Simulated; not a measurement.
# Li2HfN2: symmetry broken, then relaxed

This session takes Li2HfN2 and sets out to relax the cell and break the symmetry and see whether a relaxation comes back.

Computed with an electronic-structure code (DFT LDA, scalar-relativistic, plane waves, PAW, unless a step's input says otherwise).

## (1) The structure to begin with

It takes space group P-3m1 (No. 164, trigonal). The conventional cell has a = 3.237 Å, b = 3.237 Å, c = 5.424 Å, α = 90.00°, β = 90.00°, γ = 120.00°. Around Li (site symmetry 3m) lie 4 N at 2.07 to 2.15 Å and 3 Li at 2.26 Å. Around Hf (site symmetry -3m) lie 6 N at 2.22 Å. N (site symmetry 3m) is surrounded by 4 Li at 2.07 to 2.15 Å and 3 Hf at 2.22 Å.

Coordinates:

```
Li Hf N
1.0
     3.23712    0.00000    0.00000
    -1.61856    2.80343    0.00000
     0.00000    0.00000    5.42360
Li Hf N
2 1 2
Direct
  0.66667 0.33333 0.38279
  0.33333 0.66667 0.61721
  0.00000 0.00000 0.00000
  0.66667 0.33333 0.77938
  0.33333 0.66667 0.22062
```

Source of the structure: the Materials Project (structure only).

## (2) Probe: one point at the start

input.yaml reads:

```yaml
crystal:
  lattice:
    - [3.2371209533, 0.0, 0.0]
    - [-1.6185604767, 2.8034289807, 0.0]
    - [0.0, 0.0, 5.42359518]
  atoms:
    - { symbol: Li, position: [0.66666667, 0.33333333, 0.38278857] }
    - { symbol: Li, position: [0.33333333, 0.66666667, 0.61721143] }
    - { symbol: Hf, position: [0.0, 0.0, 0.0] }
    - { symbol: "N", position: [0.66666667, 0.33333333, 0.77938486] }
    - { symbol: "N", position: [0.33333333, 0.66666667, 0.22061514] }
basis:
  ecutwfc: 420
kpoints:
  mp_grid: { grid: [6, 6, 4] }
hamiltonian:
  xc: lda
scf:
  occupations: { method: gaussian, width: 0.1 }
output:
  forces: true
  stress: true
  eigenvalues: true
```

Launch:

```
$ dft run input.yaml --threads 1 --pin off --max-ram 2560MiB --backend cpu --events-out ev --progress --plain --runs-dir out
```

What it wrote (excerpt; [...] marks lines left out):

```text
Warning: RAYON_NUM_THREADS=1 ignored (pool sized by the plan → 1); use --threads N
[...]
Pseudopotentials: kind: paw
Pseudopotential: Li, paw, valence charge 3, recommended cutoff 420 eV (normal), Li.paw
Pseudopotential: Hf, paw, valence charge 26, recommended cutoff 420 eV (normal), Hf.paw
Pseudopotential: N, paw, valence charge 5, recommended cutoff 420 eV (normal), N.paw
Functional definition: SPW92
[...]
Crystal: 5 atoms, lattice volume = 49.219 Å³
Basis set: ecut = 420 eV, 967 PW (Γ)
Bands: 26, of which v1, the nominal top of the filled ones, is band 21 counted from 1 (20 counted from 0)
Symmetry: 12 space group operations
Space group: P-3m1 (ITA 164), of the structure as read, at distance tolerance 3.7e-5 Å
[...]
SCF converged after 7 iterations
Free energy (F): -16634.578827 eV
[...]
E sigma→0 (E₀):  -16634.578827 eV
Fermi energy:    12.956253 eV
[...]
--- Forces (eV/Å), atoms counted from 1 ---
  atom   1  Li     0.00000000     0.00000000    -0.09201834
  atom   2  Li     0.00000000    -0.00000000     0.09201834
  atom   3  Hf     0.00000000     0.00000000     0.00000000
  atom   4  N     -0.00000000    -0.00000000     0.07571647
  atom   5  N      0.00000000     0.00000000    -0.07571647
[...]
--- Stress (GPa, compression-positive) ---
       -6.398828       0.000000       0.000000
        0.000000      -6.398828       0.000000
        0.000000       0.000000      -5.726305
  P = ⅓ Tr σ = -6.1747 GPa (-61.747 kbar)
--- Band table (eV; the first three rows and the last of 24) ---
[... band rows left out ...]
[...]
```

It took 2.3 s on 1 thread of Arm Neoverse V1, shared host; peak memory 0.32 GiB.

The probe gives pressure -6.2 GPa, largest force 0.09 eV/Å, gap on this mesh 1.76 eV. By this gap the next run takes a mesh of 12×12×6 and a smearing of 0.02 eV.

## (3) Full relaxation

Changes to input.yaml since step 2:

```diff
@@ -14,3 +14,3 @@
 kpoints:
-  mp_grid: { grid: [6, 6, 4] }
+  mp_grid: { grid: [12, 12, 6] }
 hamiltonian:
@@ -18,3 +18,3 @@
 scf:
-  occupations: { method: gaussian, width: 0.1 }
+  occupations: { method: gaussian, width: 0.02 }
 output:
@@ -23 +23,10 @@
   eigenvalues: true
+  write_density: true
+  write_potential: true
+  elf: true
+  volumetric_format: npy
+relax:
+  adjacent_minimum: "off"
+  f_tol: 0.005
+  max_steps: 80
+  cell: { stress_tol: 0.05 }
```

Launch:

```
$ dft run input.yaml --threads 1 --pin off --max-ram 2560MiB --backend cpu --events-out ev --progress --plain --runs-dir out
```

What it wrote:

```text
Warning: RAYON_NUM_THREADS=1 ignored (pool sized by the plan → 1); use --threads N
Engine: dft, aarch64-unknown-linux-gnu
[... 5 set-up lines as earlier in the session ...]
  exchange = slater_x
  correlation = pw_c
Crystal: 5 atoms, lattice volume = 49.219 Å³
Basis set: ecut = 420 eV, 967 PW (Γ)
Bands: 26, of which v1, the nominal top of the filled ones, is band 21 counted from 1 (20 counted from 0)
[... 2 set-up lines as earlier in the session ...]
k-points: 100 of 864
Non-local potential: Li, projectors of the file, l = 0: 3, l = 1: 2, l = 2: 1
Non-local potential: Hf, projectors of the file, l = 0: 3, l = 1: 2, l = 2: 2, l = 3: 3
Non-local potential: N, projectors of the file, l = 0: 2, l = 1: 2, l = 2: 1
PAW form: soft (Blöchl's): semilocal exchange-correlation on the pseudo side does not see the compensation charge
PAW frozen core: Hf, regenerated for the run's functional, and the local potential with it (the file was generated under x = pbe(κ = 0.804, μ = 0.2195149727645171), c = pbe(β = 0.06672455060314922))
PAW frozen core: N, regenerated for the run's functional, and the local potential with it (the file was generated under x = pbe(κ = 0.804, μ = 0.2195149727645171), c = pbe(β = 0.06672455060314922))
PAW one-centre angular grid: Li, 110 points (default); XC on 64 Gauss nodes
PAW one-centre angular grid: Hf, 590 points (default); XC on 64 Gauss nodes
PAW one-centre angular grid: N, 110 points (default); XC on 64 Gauss nodes
Initial density: superposition of atomic densities (neutral atoms: chi_scale 0, normalization atom), corrected by the library's trained network
Initial wavefunctions: pseudopotential atomic-orbital guess
Functional: x = slater, c = lda
SCF iter   1: F=—  HF=-16634.619908 eV  |F-HF|=—  |Δ(HF+E_count)|=         —  Δρ=1.36e-2  dr2=1.03e-1  ethr=1.77e-3  ⟨swp⟩=5.4  Hψ=9912  notcnv=0
preconditioner: auto → Resta (q_TF=auto, 2.657 Å⁻¹)  ε∞=4.6  [insulator: Δε(μ)=1.585 eV  Ē_g=16.691 eV  σ=0.020 eV  W_gap=1.00  n_scr=22 (ndim 8)  ℏωp=31.8 eV  f_vac=0.016  D(μ)=0.00/eV (n_scr^D=0)  ε∞_Penn≈4.6]
SCF iter   2: F=—  HF=-16634.589226 eV  |F-HF|=—  |Δ(HF+E_count)|=   3.07e-2  Δρ=4.49e-3  dr2=3.43e-3  ethr=2.44e-4  ⟨swp⟩=2.1  Hψ=4252  notcnv=0  defer=100
SCF iter   3: F=—  HF=-16634.586928 eV  |F-HF|=—  |Δ(HF+E_count)|=   2.30e-3  Δρ=2.07e-3  dr2=1.12e-3  ethr=8.17e-6  ⟨swp⟩=2.0  Hψ=4899  notcnv=0  defer=100
SCF iter   4: F=—  HF=-16634.586462 eV  |F-HF|=—  |Δ(HF+E_count)|=   4.65e-4  Δρ=6.11e-4  dr2=1.37e-4  ethr=2.67e-6  ⟨swp⟩=2.0  Hψ=4469  notcnv=0  defer=100
SCF iter   5: F=—  HF=-16634.586388 eV  |F-HF|=—  |Δ(HF+E_count)|=   7.42e-5  Δρ=2.39e-4  dr2=2.32e-5  ethr=3.26e-7  ⟨swp⟩=2.1  Hψ=4301  notcnv=0  defer=100
SCF iter   6: F=—  HF=-16634.586388 eV  |F-HF|=—  |Δ(HF+E_count)|=   1.63e-7  Δρ=3.57e-5  dr2=5.77e-7  ethr=5.53e-8  ⟨swp⟩=2.0  Hψ=4491  notcnv=0  defer=100
SCF iter   7: F=-16634.586388 eV  HF=-16634.586388 eV  |F-HF|=1.87e-8  |Δ(HF+E_count)|=   3.56e-8  Δρ=5.43e-6  dr2=2.01e-8  ethr=2.38e-10  ⟨swp⟩=12.4  Hψ=18629  notcnv=0
SCF 1 converged in 7 iterations: F = -16634.586388 eV  dr2 = 2.01e-8
relax step   1: F+E_penalty+E_count = -16634.58638846 eV  Δ(F+E_penalty+E_count) = +0.000e0 eV  max|allowed force component| = 9.064e-2 eV/Å  Δτ_max = 0.0000 Å  P = -6.203 GPa  Ω = 49.219 Å³  (7 SCF iters, dr2 threshold 1.00e-7 eV, accepted)
Crystal: 5 atoms, lattice volume = 47.680 Å³
Basis set: ecut = 420 eV, 953 PW (Γ)
Initial density: handed on by an earlier stage of this run
Initial wavefunctions: those handed on with the density
iter 1 solved again at ethr=2.45e-5 eV; its pass at ethr=3.10e-3 eV (dr2=1.03e-2 eV) is discarded
SCF iter   1: F=—  HF=-16634.626855 eV  |F-HF|=—  |Δ(HF+E_count)|=         —  Δρ=4.21e-3  dr2=1.05e-2  ethr=2.45e-5  ⟨swp⟩=1.1  Hψ=13571  notcnv=0
preconditioner: auto → Resta (q_TF=auto, 2.671 Å⁻¹)  ε∞=4.7  [insulator: Δε(μ)=1.817 eV  Ē_g=16.825 eV  σ=0.020 eV  W_gap=1.00  n_scr=22 (ndim 8)  ℏωp=32.3 eV  f_vac=0.013  D(μ)=0.00/eV (n_scr^D=0)  ε∞_Penn≈4.7]
SCF iter   2: F=—  HF=-16634.624242 eV  |F-HF|=—  |Δ(HF+E_count)|=   2.61e-3  Δρ=1.21e-3  dr2=1.40e-3  ethr=2.45e-5  ⟨swp⟩=2.0  Hψ=4566  notcnv=0
SCF iter   3: F=—  HF=-16634.623902 eV  |F-HF|=—  |Δ(HF+E_count)|=   3.40e-4  Δρ=5.75e-4  dr2=2.38e-4  ethr=3.33e-6  ⟨swp⟩=2.0  Hψ=3012  notcnv=0
SCF iter   4: F=—  HF=-16634.623833 eV  |F-HF|=—  |Δ(HF+E_count)|=   6.93e-5  Δρ=1.63e-4  dr2=1.14e-5  ethr=5.67e-7  ⟨swp⟩=2.4  Hψ=4070  notcnv=0
SCF iter   5: F=—  HF=-16634.623832 eV  |F-HF|=—  |Δ(HF+E_count)|=   7.94e-7  Δρ=1.02e-4  dr2=4.77e-6  ethr=2.72e-8  ⟨swp⟩=2.0  Hψ=4661  notcnv=0
SCF iter   6: F=-16634.623832 eV  HF=-16634.623832 eV  |F-HF|=1.70e-7  |Δ(HF+E_count)|=   6.28e-7  Δρ=2.40e-5  dr2=3.06e-7  ethr=1.19e-9  ⟨swp⟩=7.2  Hψ=18601  notcnv=0
SCF 2 converged in 6 iterations: F = -16634.623832 eV  dr2 = 3.06e-7
relax step   2: F+E_penalty+E_count = -16634.62383158 eV  Δ(F+E_penalty+E_count) = -3.744e-2 eV  max|allowed force component| = 2.299e-1 eV/Å  Δτ_max = 0.0054 Å  P = -0.238 GPa  Ω = 47.680 Å³  energy of the carried Pulay correction = +5.419e-3 eV  (6 SCF iters, dr2 threshold 5.00e-7 eV, accepted)
Crystal: 5 atoms, lattice volume = 47.397 Å³
Basis set: ecut = 420 eV, 929 PW (Γ)
iter 1 solved again at ethr=1.39e-6 eV; its pass at ethr=3.10e-3 eV (dr2=5.83e-4 eV) is discarded
SCF iter   1: F=—  HF=-16634.628210 eV  |F-HF|=—  |Δ(HF+E_count)|=         —  Δρ=8.78e-4  dr2=5.57e-4  ethr=1.39e-6  ⟨swp⟩=2.1  Hψ=13299  notcnv=0
preconditioner: auto → Resta (q_TF=auto, 2.674 Å⁻¹)  ε∞=4.7  [insulator: Δε(μ)=1.714 eV  Ē_g=16.819 eV  σ=0.020 eV  W_gap=1.00  n_scr=22 (ndim 8)  ℏωp=32.4 eV  f_vac=0.014  D(μ)=0.00/eV (n_scr^D=0)  ε∞_Penn≈4.7]
SCF iter   2: F=—  HF=-16634.628112 eV  |F-HF|=—  |Δ(HF+E_count)|=   9.86e-5  Δρ=4.41e-4  dr2=1.03e-4  ethr=1.33e-6  ⟨swp⟩=2.0  Hψ=3122  notcnv=0
SCF iter   3: F=—  HF=-16634.628093 eV  |F-HF|=—  |Δ(HF+E_count)|=   1.85e-5  Δρ=1.92e-4  dr2=1.80e-5  ethr=2.45e-7  ⟨swp⟩=2.4  Hψ=4151  notcnv=0
SCF iter   4: F=—  HF=-16634.628090 eV  |F-HF|=—  |Δ(HF+E_count)|=   3.78e-6  Δρ=5.20e-5  dr2=1.47e-6  ethr=4.29e-8  ⟨swp⟩=2.0  Hψ=3928  notcnv=0
SCF iter   5: F=-16634.628089 eV  HF=-16634.628089 eV  |F-HF|=1.17e-7  |Δ(HF+E_count)|=   1.19e-7  Δρ=2.40e-5  dr2=3.35e-7  ethr=1.19e-9  ⟨swp⟩=9.8  Hψ=21954  notcnv=0
SCF 3 converged in 5 iterations: F = -16634.628089 eV  dr2 = 3.35e-7
  Residual-converged pass: ⟨swp⟩=1.0  Hψ=3009  notcnv=0  max |occ|·‖R‖ = 7.1e-9 eV (tolerance 1.0e-8 eV)  dr2=3.35e-7  dr2_onsite=1.30e-7  max |Δocc| = 0.0e0
relax step   3: F+E_penalty+E_count = -16634.62808927 eV  Δ(F+E_penalty+E_count) = -4.258e-3 eV  max|allowed force component| = 3.169e-2 eV/Å  Δτ_max = 0.0155 Å  P = -0.025 GPa  Ω = 47.397 Å³  energy of the carried Pulay correction = +6.433e-3 eV  (5 SCF iters, dr2 threshold 5.00e-7 eV, accepted)
[... 9 lines left out ...]
relax step   4: F+E_penalty+E_count = -16634.62882981 eV  Δ(F+E_penalty+E_count) = -7.405e-4 eV  max|allowed force component| = 4.863e-2 eV/Å  Δτ_max = 0.0005 Å  P = -0.024 GPa  Ω = 47.363 Å³  energy of the carried Pulay correction = +6.555e-3 eV  (5 SCF iters, dr2 threshold 5.00e-7 eV, accepted)
[... 9 lines left out ...]
relax step   5: F+E_penalty+E_count = -16634.62910936 eV  Δ(F+E_penalty+E_count) = -2.796e-4 eV  max|allowed force component| = 2.077e-2 eV/Å  Δτ_max = 0.0035 Å  P = -0.023 GPa  Ω = 47.351 Å³  energy of the carried Pulay correction = +6.599e-3 eV  (5 SCF iters, dr2 threshold 1.48e-7 eV, accepted)
[... 10 lines left out ...]
relax step   6: F+E_penalty+E_count = -16634.62926647 eV  Δ(F+E_penalty+E_count) = -1.571e-4 eV  max|allowed force component| = 1.655e-4 eV/Å  Δτ_max = 0.0030 Å  P = +0.002 GPa  Ω = 47.324 Å³  energy of the carried Pulay correction = +6.695e-3 eV  (6 SCF iters, dr2 threshold 2.70e-8 eV, accepted)
[... 11 lines left out ...]
relax step   7: F+E_penalty+E_count = -16634.62359085 eV  Δ(F+E_penalty+E_count) = +5.676e-3 eV  max|allowed force component| = 6.857e-4 eV/Å  Δτ_max = 0.0000 Å  P = -0.166 GPa  Ω = 47.324 Å³  stress off target by 1.87e-1 GPa  SCF on the basis re-selected at this cell (its energy is not comparable with the rows above)  (7 SCF iters)
[... 10 lines left out ...]
relax step   8: F+E_penalty+E_count = -16634.62380719 eV  Δ(F+E_penalty+E_count) = -2.163e-4 eV  max|allowed force component| = 6.392e-4 eV/Å  Δτ_max = 0.0006 Å  P = -0.004 GPa  Ω = 47.272 Å³  energy of the carried Pulay correction = +1.871e-4 eV  (5 SCF iters, dr2 threshold 8.74e-8 eV, accepted)
iter 1 solved again at ethr=2.17e-8 eV; its pass at ethr=3.10e-3 eV (dr2=9.12e-6 eV) is discarded
SCF iter   1: F=—  HF=-16634.623640 eV  |F-HF|=—  |Δ(HF+E_count)|=         —  Δρ=7.67e-6  dr2=7.90e-9  ethr=2.17e-8  ⟨swp⟩=3.3  Hψ=17690  notcnv=0
preconditioner: auto → Resta (q_TF=auto, 2.675 Å⁻¹)  ε∞=4.7  [insulator: Δε(μ)=1.739 eV  Ē_g=16.829 eV  σ=0.020 eV  W_gap=1.00  n_scr=22 (ndim 8)  ℏωp=32.4 eV  f_vac=0.015  D(μ)=0.00/eV (n_scr^D=0)  ε∞_Penn≈4.7]
SCF iter   2: F=—  HF=-16634.623639 eV  |F-HF|=—  |Δ(HF+E_count)|=   9.45e-7  Δρ=4.20e-6  dr2=3.68e-9  ethr=1.88e-11  ⟨swp⟩=2.4  Hψ=4991  notcnv=0
SCF iter   3: F=—  HF=-16634.623639 eV  |F-HF|=—  |Δ(HF+E_count)|=   1.06e-9  Δρ=1.48e-6  dr2=8.10e-10  ethr=8.77e-12  ⟨swp⟩=2.0  Hψ=3899  notcnv=0
SCF iter   4: F=—  HF=-16634.623639 eV  |F-HF|=—  |Δ(HF+E_count)|=  2.04e-10  Δρ=4.01e-7  dr2=4.43e-11  ethr=1.00e-12  ⟨swp⟩=4.3  Hψ=14266  notcnv=0
SCF iter   5: F=-16634.623639 eV  HF=-16634.623639 eV  |F-HF|=3.64e-12  |Δ(HF+E_count)|=    0.00e0  Δρ=1.95e-7  dr2=1.79e-11  ethr=1.00e-12  ⟨swp⟩=5.4  Hψ=11629  notcnv=0
SCF 9 converged in 5 iterations: F = -16634.623639 eV  dr2 = 1.79e-11
relax step   9: F+E_penalty+E_count = -16634.62363919 eV  Δ(F+E_penalty+E_count) = +1.680e-4 eV  max|allowed force component| = 6.773e-4 eV/Å  Δτ_max = 0.0000 Å  P = -0.007 GPa  Ω = 47.272 Å³  stress off target by 6.90e-3 GPa  SCF on the basis re-selected at this cell (its energy is not comparable with the rows above)  (5 SCF iters)
basis re-selected at this cell: Δ(F+E_penalty+E_count) = +1.680e-4 eV, ΔP = -0.003 GPa vs the last step (what re-selecting the basis moved, of the pressure what is left beyond the Pulay correction that the steps carried, after the strain that the cell walked since its last selection, with what the two solves' SCF thresholds leave and, on support functions, any second-order correction that the steps lacked; it is no measure of the basis error at this ecutwfc). This SCF's stress stands 6.90e-3 GPa from its target on what of the cell is left free (relax.cell.stress_tol is 5.00e-2 GPa) and its largest allowed force component is 6.77e-4 eV/Å (relax.f_tol is 5.00e-3 eV/Å): within both
SCF converged after 5 iterations
Free energy (F): -16634.623639 eV
Harris-Foulkes:  -16634.623639 eV  (|F-HF|=3.64e-12)
Internal energy: -16634.623639 eV  (E = F + TS)
E sigma→0 (E₀):  -16634.623639 eV
Fermi energy:    13.552007 eV
--- Per-component energies (eV) ---
  E_band       = -170.490137
  E_kinetic    = 734.108559
  E_local      = -7284.530551  (includes V_loc(G=0)·N_el)
  E_nonlocal   = -1203.256265
  E_hartree    = 3342.041259
  E_xc         = -441.322200
  E_vxc        = -450.987764  (∫ρ·V_xc dr)
  E_paw        = -6959.771278  (= ΣΔE_a)
  E_vpaw       = 1350.093265  (= ΣTr[D̂ρ^β])
  E_aug_tail   = 0.000249  (compensation charges beyond the density's cutoff)
  E_ewald      = -4824.510742
  E_core_change = 2.617331  (= ΣΔE_core)
  E_smearing   = -0.000000  (= −TS)
  E_closure    = 0.000000  (closes the sum)
  Σ components = -16634.623639   (vs F -16634.623639, Δ=0.00e0)
--- Forces (eV/Å), atoms counted from 1 ---
  atom   1  Li    -0.00000000    -0.00000000    -0.00029500
  atom   2  Li     0.00000000     0.00000000     0.00029500
  atom   3  Hf     0.00000000     0.00000000     0.00000000
  atom   4  N      0.00000000     0.00000000    -0.00067733
  atom   5  N     -0.00000000    -0.00000000     0.00067733
  max |Σ_I F_I| component: 2.31e-17 eV/Å
--- Stress (GPa, compression-positive) ---
       -0.006901       0.000000       0.000000
        0.000000      -0.006901      -0.000000
        0.000000      -0.000000      -0.006446
  P = ⅓ Tr σ = -0.0067 GPa (-0.067 kbar)
--- Band table (eV; the first three rows and the last of 100) ---
  k-point 0: bands = ["-48.0877", "-30.6376", "-30.3934", "-17.0120", "-16.5609", "-16.5609", "-1.3606", "0.4839", "1.9597", "1.9769", "1.9769", "2.0155", "2.0155", "2.0620", "2.2070", "7.5436", "9.6788", "9.6788", "12.2814", "12.6825", "12.6825", "16.1327", "16.1327", "16.5610", "17.7215", "20.1394"]
  k-point 1: bands = ["-48.0877", "-30.6379", "-30.3932", "-17.0118", "-16.5608", "-16.5608", "-1.3487", "0.4555", "1.9598", "1.9768", "1.9768", "2.0156", "2.0156", "2.0620", "2.1946", "7.7440", "9.6990", "9.6990", "11.8993", "12.6254", "12.6254", "16.1072", "16.1072", "16.7122", "18.0066", "20.3274"]
  k-point 2: bands = ["-48.0877", "-30.6385", "-30.3926", "-17.0114", "-16.5608", "-16.5608", "-1.3239", "0.3978", "1.9598", "1.9766", "1.9766", "2.0157", "2.0157", "2.0620", "2.1715", "8.2447", "9.7415", "9.7415", "11.0973", "12.5114", "12.5114", "16.0564", "16.0564", "16.9853", "18.7214", "20.0789"]
  k-point 99: bands = ["-48.0411", "-30.5015", "-30.5015", "-17.0723", "-17.0723", "-16.8358", "0.2189", "0.2189", "1.9800", "1.9882", "1.9882", "1.9975", "2.0326", "2.0990", "2.0990", "9.1185", "9.1199", "9.1199", "10.0925", "10.5148", "10.5148", "16.8897", "17.2839", "17.2839", "18.7171", "22.0503"]
--- Relaxed structure (7 steps of the walk, 7 accepted, 2 SCFs on fresh bases) ---
  F+E_penalty+E_count = -16634.62363919 eV   max|allowed force component| = 6.773e-4 eV/Å   (the final SCF, on the basis selected at the relaxed cell)
  cell:  # Å, volume = 47.2722 Å³
    - [3.198688463276512, 2.8524830992392303e-11, 2.927145437287989e-18]
    - [-1.5993442316629591, 2.7701454679754045, -3.01440777105657e-29]
    - [4.904250447767088e-18, 2.831470316191667e-18, 5.334964727033602]
  atoms:
    - { symbol: Li, position: [0.6666666666666667, 0.3333333333333333, 0.3834557816771854] }
    - { symbol: Li, position: [0.33333333333333337, 0.6666666666666666, 0.6165442183228147] }
    - { symbol: Hf, position: [-1.5543286105204864e-34, 7.189027847863544e-35, -8.34602126430642e-20] }
    - { symbol: N, position: [0.6666666666666667, 0.3333333333333333, 0.7765643184001136] }
    - { symbol: N, position: [0.33333333333333337, 0.6666666666666666, 0.22343568159988644] }
```

It took 69 s on 1 thread of Arm Neoverse V1, shared host; peak memory 0.41 GiB.

Step by step:

```
step  energy from step 1 (eV/cell)  largest force component (eV/Å)  pressure (GPa)  volume (Å³)
   1                        0.0000                          0.0906           -6.20        49.22
   2                       -0.0374                          0.2299           -0.24        47.68
   3                       -0.0417                          0.0317           -0.02        47.40
   4                       -0.0424                          0.0486           -0.02        47.36
   5                       -0.0427                          0.0208           -0.02        47.35
   6                       -0.0429                          0.0002            0.00        47.32
   7                       -0.0372                          0.0007           -0.17        47.32
   8                       -0.0374                          0.0006            0.00        47.27
   9                       -0.0373                          0.0007           -0.01        47.27
```

Step 1 is the start. Steps 7, 9 each repeat the geometry before them on a plane-wave basis chosen anew, so the energy can jump there without any move.

|  | before | after | change |
| --- | --- | --- | --- |
| a (Å) | 3.237 | 3.199 | -1.2 % |
| b (Å) | 3.237 | 3.199 | -1.2 % |
| c (Å) | 5.424 | 5.335 | -1.6 % |
| volume (Å³/atom) | 9.84 | 9.45 | -4.0 % |
| shortest distance (Å) | 2.066 | 2.035 | -1.5 % |
| space group (0.01 Å) | P-3m1 | P-3m1 | same |

The run keeps the 12 symmetry operations of the start, so it could not have lowered the symmetry.

Density in a lattice plane of the grid's cell (edges 3.20 and 5.33 Å, at 0.333 of the third edge), which holds Li and N.

Ten even steps from ' ' (0.06 e/Å³) to '@' (7.13 e/Å³):
```
    ....                    
                ........    
              ..------::..  
            ..::======--::  
            ..::======--..  
              ..::----::..  
                ........    
                            
                            
                            
                ..==--..    
                ++@@%%--    
                ==%%##::    
                  ::..      
                            
                            
                            
                            
  ......                    
  ......                    
```
Columns run along the first of these edges and rows up along the second, over one cell in 14 and 20 even steps from the bottom left corner. Atoms in the plane (fractional): Li at (0.67, 0.38), N at (0.67, 0.78).

ELF in the same plane.

Ten even steps from ' ' (0.03) to '@' (0.98):
```
..::::::....::==**##**++--..
............==####%%%%##**--
--..    ..==##%%##****####**
++::  ..--**##%%++..::**%%##
**::....--**%%%%++::--**%%##
++::  ..--**##%%##****##%%##
--..    ::==##%%%%%%%%%%##**
..        ::++##########**==
          ..::--::::::--::::
                  ..        
  ..::::..      ==##**--    
..--====--..  ::%%@@@@**..  
--++****++::  ..##@@@@++    
++**####**==..  ..==--..  ::
****####**++--          ..==
++++++++++==--..        ::--
----------::::....    ....::
....::::....................
..::::::....    ........    
..::--::....  ..--====::..  
```
Columns run along the first of these edges and rows up along the second, over one cell in 14 and 20 even steps from the bottom left corner. Atoms in the plane (fractional): Li at (0.67, 0.38), N at (0.67, 0.78).

Both are smooth fields of the valence electrons: close to the nuclei they are not physical.

Outside the cores ELF peaks at 0.84 beside N, off the lines to its neighbours, 0.7 Å from N; 0.83 in the shell around N, 0.7 Å from N.

[end of part 1 of 3]
